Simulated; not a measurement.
# PdH (doublet): PBE, BLYP, r2SCAN, B97M-V, PBE0, B3LYP, wB97M-V, B2PLYP over vertical spin and charge gaps, def2-QZVPP

Aim: run PdH (doublet) with these functionals over vertical spin and charge gaps, and hold them against the top wave-function level at the same points.

Program: an electronic-structure code, Gaussian basis. Level of theory: def2-QZVPP, all electrons in the functionals, frozen cores in the correlation of double hybrids and RPA. These are calculated values, not measurements.

Plan: PBE, BLYP, r2SCAN, B97M-V, PBE0, B3LYP, wB97M-V, B2PLYP, at charge 0, doublet; charge 0, quartet; charge 1, singlet; charge 1, triplet.

2 further runs of the same task are left out: 2 set aside as unsound or not needed.

## 1. What is computed

The geometry is a PBE0/def2-TZVP stationary point (not a proven minimum). No spin-orbit coupling is included. Elements past krypton take def2 core potentials.

2 atoms, charge 0, spin multiplicity 2.

Atoms are counted from 1 here; the program's logs count them from 0.

Bond lengths: Pd1–H2 1.532 Å.

No dispersion term is added; B97M-V, wB97M-V hold VV10 nonlocal correlation. B3LYP takes the VWN-RPA correlation.

The geometry shown and the zero of energy belong to the point charge 0, doublet. The yardstick, UCCSD(T), and other wave-function levels (R restricted, U unrestricted, valence and pair active spaces) come from earlier runs.

## 2. PBE, charge 0, doublet

File in.yaml:

```yaml
crystal:
  periodic: [false, false, false]
  atoms:
    - {symbol: Pd, position_ang: [0.000000, 0.000000, 0.000000]}
    - {symbol: H, position_ang: [0.000000, 0.000000, 1.532000]}
basis:
  gaussian: {orbitals: "def2-QZVPP.json"}
magnetization: {spin_polarized: true, initial_magnetization: 1}
hamiltonian: {xc: {name: PBE}}
output: {orbitals: {seedname: orbitals}}
```

Started as:

```sh
$ dft run in.yaml --threads 2 --pin off --events-out ev --progress --plain --max-ram 24576MiB --backend cuda --devices 0, --max-vram 18GiB
```

The log of the run, shortened:

```text
Functional definition: PBE
  name "PBE"
  cite "Perdew, Burke & Ernzerhof, Phys. Rev. Lett. 77, 3865 (1996) doi:10.1103/PhysRevLett.77.3865"
  parent pbe
[...]
468 factors; their error is unknown
[...]
mean field -3496.25576990 eV, -128.4850296967 hartree, gradient 8.0e-7 eV, S^2 0.750706; 7 other end points of the search recorded, 0 dependent functions left out
reference -3496.25581846 eV, -128.4850314811 hartree; 10, 9 occupied and 108, 109 virtual orbitals, 468 factors
Total energy: -3496.25581846 eV, -128.4850314811 hartree
```

It took 3.5 s on 1 × H100 (card shared with other runs) with 2 threads of AMD EPYC 7R13, shared host; peak host memory 0.79 GiB.

From the report: ⟨S²⟩ of the determinant 0.751 (pure doublet: 0.75).

## 3. PBE, charge 0, quartet

Changes to in.yaml since step 2:

```diff
@@ -7,3 +7,3 @@
   gaussian: {orbitals: "def2-QZVPP.json"}
-magnetization: {spin_polarized: true, initial_magnetization: 1}
+magnetization: {spin_polarized: true, initial_magnetization: 3}
 hamiltonian: {xc: {name: PBE}}
```

The command is unchanged.

The log of the run, shortened:

```text
Functional definition: PBE
  name "PBE"
  cite "Perdew, Burke & Ernzerhof, Phys. Rev. Lett. 77, 3865 (1996) doi:10.1103/PhysRevLett.77.3865"
  parent pbe
[...]
468 factors; their error is unknown
[...]
mean field -3492.85521035 eV, -128.3600614381 hartree, gradient 7.6e-6 eV, S^2 3.751981; 11 other end points of the search recorded, 0 dependent functions left out
reference -3492.85525814 eV, -128.3600631943 hartree; 11, 8 occupied and 107, 110 virtual orbitals, 468 factors
Total energy: -3492.85525814 eV, -128.3600631943 hartree
```

It took 8 s on 1 × H100 (card shared with other runs) with 2 threads of AMD EPYC 7R13, shared host; peak host memory 0.79 GiB.

From the report: ⟨S²⟩ of the determinant 3.752 (pure quartet: 3.75).

From charge 0, doublet: +3.401 eV.

## 4. PBE, charge 1, singlet

Changes to in.yaml since step 3:

```diff
@@ -7,3 +7,4 @@
   gaussian: {orbitals: "def2-QZVPP.json"}
-magnetization: {spin_polarized: true, initial_magnetization: 3}
+total_charge: 1
+magnetization: {spin_polarized: true, initial_magnetization: 0}
 hamiltonian: {xc: {name: PBE}}
```

Launched as before.

The log of the run, shortened:

```text
Functional definition: PBE
  name "PBE"
  cite "Perdew, Burke & Ernzerhof, Phys. Rev. Lett. 77, 3865 (1996) doi:10.1103/PhysRevLett.77.3865"
  parent pbe
[...]
468 factors; their error is unknown
[...]
mean field -3487.32781448 eV, -128.1569333865 hartree, gradient 6.1e-6 eV, S^2 0.000000; 10 other end points of the search recorded, 0 dependent functions left out
reference -3487.32784026 eV, -128.1569343338 hartree; 9, 9 occupied and 109, 109 virtual orbitals, 468 factors
Total energy: -3487.32784026 eV, -128.1569343338 hartree
```

Wall time 8 s (1 × H100 (card shared with other runs) with 2 threads of AMD EPYC 7R13, shared host); peak host memory 0.78 GiB.

From the report: ⟨S²⟩ of the determinant 0.000 (pure singlet: 0.00).

From charge 0, doublet: +8.928 eV.

## 5. PBE, charge 1, triplet

Changes to in.yaml since step 4:

```diff
@@ -8,3 +8,3 @@
 total_charge: 1
-magnetization: {spin_polarized: true, initial_magnetization: 0}
+magnetization: {spin_polarized: true, initial_magnetization: 2}
 hamiltonian: {xc: {name: PBE}}
```

Launched as before.

The log of the run, shortened:

```text
Functional definition: PBE
  name "PBE"
  cite "Perdew, Burke & Ernzerhof, Phys. Rev. Lett. 77, 3865 (1996) doi:10.1103/PhysRevLett.77.3865"
  parent pbe
[...]
468 factors; their error is unknown
[...]
mean field -3486.32796196 eV, -128.1201894842 hartree, gradient 2.5e-5 eV, S^2 2.001967; 7 other end points of the search recorded, 0 dependent functions left out
reference -3486.32799863 eV, -128.1201908316 hartree; 10, 8 occupied and 108, 110 virtual orbitals, 468 factors
Total energy: -3486.32799863 eV, -128.1201908316 hartree
```

It took 3.7 s on 1 × H100 (card shared with other runs) with 2 threads of AMD EPYC 7R13, shared host; peak host memory 0.78 GiB.

From the report: ⟨S²⟩ of the determinant 2.002 (pure triplet: 2.00).

From charge 0, doublet: +9.928 eV.

## 6. BLYP, charge 0, doublet

File in.yaml:

```yaml
crystal:
  periodic: [false, false, false]
  atoms:
    - {symbol: Pd, position_ang: [0.000000, 0.000000, 0.000000]}
    - {symbol: H, position_ang: [0.000000, 0.000000, 1.532000]}
basis:
  gaussian: {orbitals: "def2-QZVPP.json"}
magnetization: {spin_polarized: true, initial_magnetization: 1}
hamiltonian: {xc: {name: BLYP}}
```

The command is unchanged.

The log of the run, shortened:

```text
Functional definition: BLYP
  name "BLYP"
  cite "Becke, Phys. Rev. A 38, 3098 (1988) doi:10.1103/PhysRevA.38.3098"
  cite "Lee, Yang & Parr, Phys. Rev. B 37, 785 (1988) doi:10.1103/PhysRevB.37.785"
[...]
468 factors; their error is unknown
[...]
mean field -3495.12928557 eV, -128.4436321608 hartree, gradient 2.8e-5 eV, S^2 0.750431; 8 other end points of the search recorded, 0 dependent functions left out
reference -3495.12954082 eV, -128.4436415412 hartree; 10, 9 occupied and 108, 109 virtual orbitals, 468 factors
Total energy: -3495.12954082 eV, -128.4436415412 hartree
```

Run time: 3.2 s. Hardware: 1 × H100 (card shared with other runs) with 2 threads of AMD EPYC 7R13, shared host; peak host memory 0.78 GiB.

From the report: ⟨S²⟩ of the determinant 0.750 (pure doublet: 0.75).

## 7. BLYP, charge 0, quartet

Changes to in.yaml since step 6:

```diff
@@ -7,3 +7,3 @@
   gaussian: {orbitals: "def2-QZVPP.json"}
-magnetization: {spin_polarized: true, initial_magnetization: 1}
+magnetization: {spin_polarized: true, initial_magnetization: 3}
 hamiltonian: {xc: {name: BLYP}}
```

The command is unchanged.

The log of the run, shortened:

```text
Functional definition: BLYP
  name "BLYP"
  cite "Becke, Phys. Rev. A 38, 3098 (1988) doi:10.1103/PhysRevA.38.3098"
  cite "Lee, Yang & Parr, Phys. Rev. B 37, 785 (1988) doi:10.1103/PhysRevB.37.785"
[...]
468 factors; their error is unknown
[...]
mean field -3491.68869057 eV, -128.3171926267 hartree, gradient 3.3e-6 eV, S^2 3.751440; 9 other end points of the search recorded, 0 dependent functions left out
reference -3491.68894294 eV, -128.3172019012 hartree; 11, 8 occupied and 107, 110 virtual orbitals, 468 factors
Total energy: -3491.68894294 eV, -128.3172019012 hartree
```

Run time: 8.5 s. Hardware: 1 × H100 (card shared with other runs) with 2 threads of AMD EPYC 7R13, shared host; peak host memory 0.79 GiB.

From the report: ⟨S²⟩ of the determinant 3.751 (pure quartet: 3.75).

From charge 0, doublet: +3.441 eV.

## 8. BLYP, charge 1, singlet

Changes to in.yaml since step 7:

```diff
@@ -7,3 +7,4 @@
   gaussian: {orbitals: "def2-QZVPP.json"}
-magnetization: {spin_polarized: true, initial_magnetization: 3}
+total_charge: 1
+magnetization: {spin_polarized: true, initial_magnetization: 0}
 hamiltonian: {xc: {name: BLYP}}
```

Same command.

The log of the run, shortened:

```text
Functional definition: BLYP
  name "BLYP"
  cite "Becke, Phys. Rev. A 38, 3098 (1988) doi:10.1103/PhysRevA.38.3098"
  cite "Lee, Yang & Parr, Phys. Rev. B 37, 785 (1988) doi:10.1103/PhysRevB.37.785"
[...]
468 factors; their error is unknown
[...]
mean field -3486.22087636 eV, -128.1162541608 hartree, gradient 9.2e-6 eV, S^2 0.000000; 8 other end points of the search recorded, 0 dependent functions left out
reference -3486.22109564 eV, -128.1162622193 hartree; 9, 9 occupied and 109, 109 virtual orbitals, 468 factors
Total energy: -3486.22109564 eV, -128.1162622193 hartree
```

It took 4.6 s on 1 × H100 (card shared with other runs) with 2 threads of AMD EPYC 7R13, shared host; peak host memory 0.78 GiB.

From the report: ⟨S²⟩ of the determinant 0.000 (pure singlet: 0.00).

From charge 0, doublet: +8.908 eV.

## 9. BLYP, charge 1, triplet

Changes to in.yaml since step 8:

```diff
@@ -8,3 +8,3 @@
 total_charge: 1
-magnetization: {spin_polarized: true, initial_magnetization: 0}
+magnetization: {spin_polarized: true, initial_magnetization: 2}
 hamiltonian: {xc: {name: BLYP}}
```

Same command.

The log of the run, shortened:

```text
Functional definition: BLYP
  name "BLYP"
  cite "Becke, Phys. Rev. A 38, 3098 (1988) doi:10.1103/PhysRevA.38.3098"
  cite "Lee, Yang & Parr, Phys. Rev. B 37, 785 (1988) doi:10.1103/PhysRevB.37.785"
[...]
468 factors; their error is unknown
[...]
mean field -3485.23704526 eV, -128.0800990346 hartree, gradient 7.4e-6 eV, S^2 2.001738; 7 other end points of the search recorded, 0 dependent functions left out
reference -3485.23728347 eV, -128.0801077890 hartree; 10, 8 occupied and 108, 110 virtual orbitals, 468 factors
Total energy: -3485.23728347 eV, -128.0801077890 hartree
```

Run time: 4 s. Hardware: 1 × H100 (card shared with other runs) with 2 threads of AMD EPYC 7R13, shared host; peak host memory 0.78 GiB.

From the report: ⟨S²⟩ of the determinant 2.002 (pure triplet: 2.00).

From charge 0, doublet: +9.892 eV.

## 10. r2SCAN, charge 0, doublet

File in.yaml:

```yaml
crystal:
  periodic: [false, false, false]
  atoms:
    - {symbol: Pd, position_ang: [0.000000, 0.000000, 0.000000]}
    - {symbol: H, position_ang: [0.000000, 0.000000, 1.532000]}
basis:
  gaussian: {orbitals: "def2-QZVPP.json"}
magnetization: {spin_polarized: true, initial_magnetization: 1}
hamiltonian: {xc: {name: r2SCAN}}
```

Launched as before.

The log of the run, shortened:

```text
Functional definition: r2SCAN
  name "r2SCAN"
  cite "Furness, Kaplan, Ning, Perdew & Sun, J. Phys. Chem. Lett. 11, 8208 (2020) doi:10.1021/acs.jpclett.0c02405"
  cite "Furness, Kaplan, Ning, Perdew & Sun, J. Phys. Chem. Lett. 11, 9248 (2020) doi:10.1021/acs.jpclett.0c03077"
  parent r2scan
[...]
468 factors; their error is unknown
[...]
mean field -3496.81192618 eV, -128.5054680629 hartree, gradient 2.0e-5 eV, S^2 0.752028; 7 other end points of the search recorded, 0 dependent functions left out
reference -3496.81194760 eV, -128.5054688500 hartree; 10, 9 occupied and 108, 109 virtual orbitals, 468 factors
Total energy: -3496.81194760 eV, -128.5054688500 hartree
```

It took 3.4 s on 1 × H100 (card shared with other runs) with 2 threads of AMD EPYC 7R13, shared host; peak host memory 0.8 GiB.

From the report: ⟨S²⟩ of the determinant 0.752 (pure doublet: 0.75).

## 11. r2SCAN, charge 0, quartet

Changes to in.yaml since step 10:

```diff
@@ -7,3 +7,3 @@
   gaussian: {orbitals: "def2-QZVPP.json"}
-magnetization: {spin_polarized: true, initial_magnetization: 1}
+magnetization: {spin_polarized: true, initial_magnetization: 3}
 hamiltonian: {xc: {name: r2SCAN}}
```

Same command.

The log of the run, shortened:

```text
Functional definition: r2SCAN
  name "r2SCAN"
  cite "Furness, Kaplan, Ning, Perdew & Sun, J. Phys. Chem. Lett. 11, 8208 (2020) doi:10.1021/acs.jpclett.0c02405"
  cite "Furness, Kaplan, Ning, Perdew & Sun, J. Phys. Chem. Lett. 11, 9248 (2020) doi:10.1021/acs.jpclett.0c03077"
  parent r2scan
[...]
468 factors; their error is unknown
[...]
mean field -3493.80756197 eV, -128.3950597146 hartree, gradient 1.3e-5 eV, S^2 3.755041; 6 other end points of the search recorded, 0 dependent functions left out
reference -3493.80758572 eV, -128.3950605872 hartree; 11, 8 occupied and 107, 110 virtual orbitals, 468 factors
Total energy: -3493.80758572 eV, -128.3950605872 hartree
```

Wall time 6 s (1 × H100 (card shared with other runs) with 2 threads of AMD EPYC 7R13, shared host); peak host memory 0.81 GiB.

From the report: ⟨S²⟩ of the determinant 3.755 (pure quartet: 3.75).

From charge 0, doublet: +3.004 eV.

## 12. r2SCAN, charge 1, singlet

Changes to in.yaml since step 11:

```diff
@@ -7,3 +7,4 @@
   gaussian: {orbitals: "def2-QZVPP.json"}
-magnetization: {spin_polarized: true, initial_magnetization: 3}
+total_charge: 1
+magnetization: {spin_polarized: true, initial_magnetization: 0}
 hamiltonian: {xc: {name: r2SCAN}}
```

Launched as before.

The log of the run, shortened:

```text
Functional definition: r2SCAN
  name "r2SCAN"
  cite "Furness, Kaplan, Ning, Perdew & Sun, J. Phys. Chem. Lett. 11, 8208 (2020) doi:10.1021/acs.jpclett.0c02405"
  cite "Furness, Kaplan, Ning, Perdew & Sun, J. Phys. Chem. Lett. 11, 9248 (2020) doi:10.1021/acs.jpclett.0c03077"
  parent r2scan
[...]
468 factors; their error is unknown
[...]
mean field -3487.89827910 eV, -128.1778975744 hartree, gradient 2.3e-5 eV, S^2 0.190870; 11 other end points of the search recorded, 0 dependent functions left out
reference -3487.89828830 eV, -128.1778979128 hartree; 9, 9 occupied and 109, 109 virtual orbitals, 468 factors
Total energy: -3487.89828830 eV, -128.1778979128 hartree
```

Wall time 3.7 s (1 × H100 (card shared with other runs) with 2 threads of AMD EPYC 7R13, shared host); peak host memory 0.81 GiB.

From the report: ⟨S²⟩ of the determinant 0.191 (pure singlet: 0.00).

From charge 0, doublet: +8.914 eV.

## 13. r2SCAN, charge 1, triplet

Changes to in.yaml since step 12:

```diff
@@ -8,3 +8,3 @@
 total_charge: 1
-magnetization: {spin_polarized: true, initial_magnetization: 0}
+magnetization: {spin_polarized: true, initial_magnetization: 2}
 hamiltonian: {xc: {name: r2SCAN}}
```

Same command.

The log of the run, shortened:

```text
Functional definition: r2SCAN
  name "r2SCAN"
  cite "Furness, Kaplan, Ning, Perdew & Sun, J. Phys. Chem. Lett. 11, 8208 (2020) doi:10.1021/acs.jpclett.0c02405"
  cite "Furness, Kaplan, Ning, Perdew & Sun, J. Phys. Chem. Lett. 11, 9248 (2020) doi:10.1021/acs.jpclett.0c03077"
  parent r2scan
[...]
468 factors; their error is unknown
[...]
mean field -3487.20029417 eV, -128.1522471015 hartree, gradient 8.6e-6 eV, S^2 2.004253; 7 other end points of the search recorded, 0 dependent functions left out
reference -3487.20030557 eV, -128.1522475205 hartree; 10, 8 occupied and 108, 110 virtual orbitals, 468 factors
Total energy: -3487.20030557 eV, -128.1522475205 hartree
```

Run time: 6 s. Hardware: 1 × H100 (card shared with other runs) with 2 threads of AMD EPYC 7R13, shared host; peak host memory 0.81 GiB.

From the report: ⟨S²⟩ of the determinant 2.004 (pure triplet: 2.00).

From charge 0, doublet: +9.612 eV.

(Part 1 of 3 ends here.)
